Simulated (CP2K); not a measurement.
Set up this calculation in CP2K 2026.2, as the native input.

```yaml
Task: band structure
Functional: SCAN
Potentials_or_basis: POTENTIAL_UZH Nb GTH-SCAN-q13, Zr GTH-SCAN-q12, N GTH-SCAN-q5; TZVP-MOLOPT-SCAN-GTH basis
Density_cutoff: 9524 eV
k_mesh: 10 × 10 × 10
Occupations: fermi-dirac, width 0.05 eV
Spin: no spin polarisation
SCF_solver: diagonalisation with k points
Quickstep_method: GPW
EPS_DEFAULT: 1.0E-9
EPS_SCF: 1.0E-6
MAX_SCF: 100
SCF_GUESS: ATOMIC
k_points_reduced_by_the_point_group: yes
Mesh_centred_on_Gamma: yes
CHOLESKY: OFF
EPS_EIGVAL: 1.0E-7
MIXING_METHOD: BROYDEN_MIXING
MIXING_ALPHA: 0.4
NBUFFER: 8
NGRIDS: 4
Basis_sets: Nb TZVP-MOLOPT-SCAN-GTH-q13, Zr TZVP-MOLOPT-SCAN-GTH-q12, N TZVP-MOLOPT-SCAN-GTH-q5
Potentials: Nb GTH-SCAN-q13 of POTENTIAL_UZH, Zr GTH-SCAN-q12 of POTENTIAL_UZH, N GTH-SCAN-q5 of POTENTIAL_UZH
ADDED_MOS: "[20]"
Points_a_segment_of_the_path_NPOINTS: 10
Bands_added_on_the_path: 2
MPI_ranks: 3
REL_CUTOFF_Ry: 60 Ry
MIXING_BETA_1/bohr: 1.5 1/bohr
CUTOFF_of_the_grids: 700 Ry
```

ZrNbN2:

```xyz
4
Lattice="3.2232 0.0000 0.0000 -1.6116 2.7914 0.0000 -1.6116 -0.9305 5.1727" Properties=species:S:1:pos:R:3 pbc="T T T"
Nb    0.0000    0.0000    0.0000
Zr   -1.6116    0.9305    2.5864
N     0.0000    0.0000    3.8917
N     0.0000    1.8609    1.2810
```

The cell comes from a database or a generator and needn't be the stable form of this composition.

The input as run:

zrnbn2_bands.inp

```
&GLOBAL
  PROJECT zrnbn2_bands
  RUN_TYPE ENERGY_FORCE
  PRINT_LEVEL LOW
&END GLOBAL
&FORCE_EVAL
  METHOD QS
  STRESS_TENSOR ANALYTICAL
  &DFT
    BASIS_SET_FILE_NAME BASIS_MOLOPT_UZH
    POTENTIAL_FILE_NAME POTENTIAL_UZH
    &MGRID
      CUTOFF 700
      REL_CUTOFF 60
      NGRIDS 4
    &END MGRID
    &QS
      METHOD GPW
      EPS_DEFAULT 1.0E-9
    &END QS
    &KPOINTS
      SCHEME MONKHORST-PACK 10 10 10
      GAMMA_CENTERED T
      SYMMETRY T
      SYMMETRY_BACKEND SPGLIB
    &END KPOINTS
    &SCF
      SCF_GUESS ATOMIC
      EPS_SCF 1.0E-6
      MAX_SCF 100
      ADDED_MOS 20
      CHOLESKY OFF
      EPS_EIGVAL 1.0E-7
      &DIAGONALIZATION ON
        ALGORITHM STANDARD
      &END DIAGONALIZATION
      &MIXING ON
        METHOD BROYDEN_MIXING
        ALPHA 0.4
        BETA 1.5
        NBUFFER 8
      &END MIXING
      &SMEAR ON
        METHOD FERMI_DIRAC
        ELECTRONIC_TEMPERATURE 580.23
      &END SMEAR
    &END SCF
    &XC
      &XC_FUNCTIONAL
        &MGGA_X_SCAN
        &END MGGA_X_SCAN
        &MGGA_C_SCAN
        &END MGGA_C_SCAN
      &END XC_FUNCTIONAL
    &END XC
    &PRINT
      &KPOINTS ON
      &END KPOINTS
      &MULLIKEN ON
      &END MULLIKEN
      &MO ON
        ENERGIES T
        OCCUPATION_NUMBERS T
        &EACH
          QS_SCF 0
        &END EACH
        ADD_LAST NUMERIC
      &END MO
      &BAND_STRUCTURE
        FILE_NAME bands.bs
        ADDED_MOS 2
        &KPOINT_SET
          UNITS B_VECTOR
          NPOINTS 10
          SPECIAL_POINT GAMMA 0.00000000 0.00000000 0.00000000
          SPECIAL_POINT L 0.00000000 -0.50000000 0.00000000
          SPECIAL_POINT B1 -0.37647506 -0.31176247 0.18823753
        &END KPOINT_SET
        &KPOINT_SET
          UNITS B_VECTOR
          NPOINTS 10
          SPECIAL_POINT B -0.31176247 -0.31176247 -0.18823753
          SPECIAL_POINT Z 0.00000000 0.00000000 -0.50000000
          SPECIAL_POINT GAMMA 0.00000000 0.00000000 0.00000000
          SPECIAL_POINT X -0.34411877 -0.34411877 0.34411877
        &END KPOINT_SET
        &KPOINT_SET
          UNITS B_VECTOR
          NPOINTS 10
          SPECIAL_POINT Q -0.34411877 -0.31176247 0.00000000
          SPECIAL_POINT F -0.50000000 0.00000000 0.00000000
          SPECIAL_POINT P1 -0.46764370 0.00000000 -0.18823753
          SPECIAL_POINT Z 0.00000000 0.00000000 -0.50000000
        &END KPOINT_SET
        &KPOINT_SET
          UNITS B_VECTOR
          NPOINTS 10
          SPECIAL_POINT L 0.00000000 -0.50000000 0.00000000
          SPECIAL_POINT P 0.00000000 -0.46764370 -0.34411877
        &END KPOINT_SET
      &END BAND_STRUCTURE
    &END PRINT
  &END DFT
  &SUBSYS
    &CELL
      ABC 3.2232021116 3.2232021116 5.4972595273
      ALPHA_BETA_GAMMA 90.0000000001 107.0475022383 119.9999999998
      PERIODIC XYZ
    &END CELL
    &COORD
      SCALED
      Nb  0.0000000000 0.0000000000 0.0000000000
      Zr  0.0000000000 0.5000000000 0.5000000000
      N   0.5015660000 0.2507830000 0.7523490000
      N   0.4984340000 0.7492170000 0.2476510000
    &END COORD
    &KIND Nb
      BASIS_SET TZVP-MOLOPT-SCAN-GTH-q13
      POTENTIAL GTH-SCAN-q13
    &END KIND
    &KIND Zr
      BASIS_SET TZVP-MOLOPT-SCAN-GTH-q12
      POTENTIAL GTH-SCAN-q12
    &END KIND
    &KIND N
      BASIS_SET TZVP-MOLOPT-SCAN-GTH-q5
      POTENTIAL GTH-SCAN-q5
    &END KIND
    &PRINT
      &ATOMIC_COORDINATES ON
      &END ATOMIC_COORDINATES
      &CELL ON
      &END CELL
      &SYMMETRY ON
      &END SYMMETRY
    &END PRINT
  &END SUBSYS
  &PRINT
    &FORCES ON
    &END FORCES
    &STRESS_TENSOR ON
    &END STRESS_TENSOR
  &END PRINT
&END FORCE_EVAL
```

Potentials or basis: POTENTIAL_UZH Nb GTH-SCAN-q13, Zr GTH-SCAN-q12, N GTH-SCAN-q5; TZVP-MOLOPT-SCAN-GTH basis.

Command:

```console
$ OMP_NUM_THREADS=1 mpirun -n 3 cp2k.psmp -i zrnbn2_bands.inp -o zrnbn2_bands.out
```

It gave:

```yaml
Pressure: -5.2 GPa
Largest_force: 0.038 eV/Å
Band_gap_on_the_k_mesh: none (metal or under the smearing width)
Mulliken_charges: Nb +1.41; Zr +1.61; N -1.51 e
```

Caveat: Mulliken charges move with the basis; the basis of atomic orbitals isn't converged, which shifts pressures, moduli and gaps.

It took 6.2 min on 3 MPI ranks on AMD EPYC 7R43 64-Core Processor (Zen 3) (shared host).
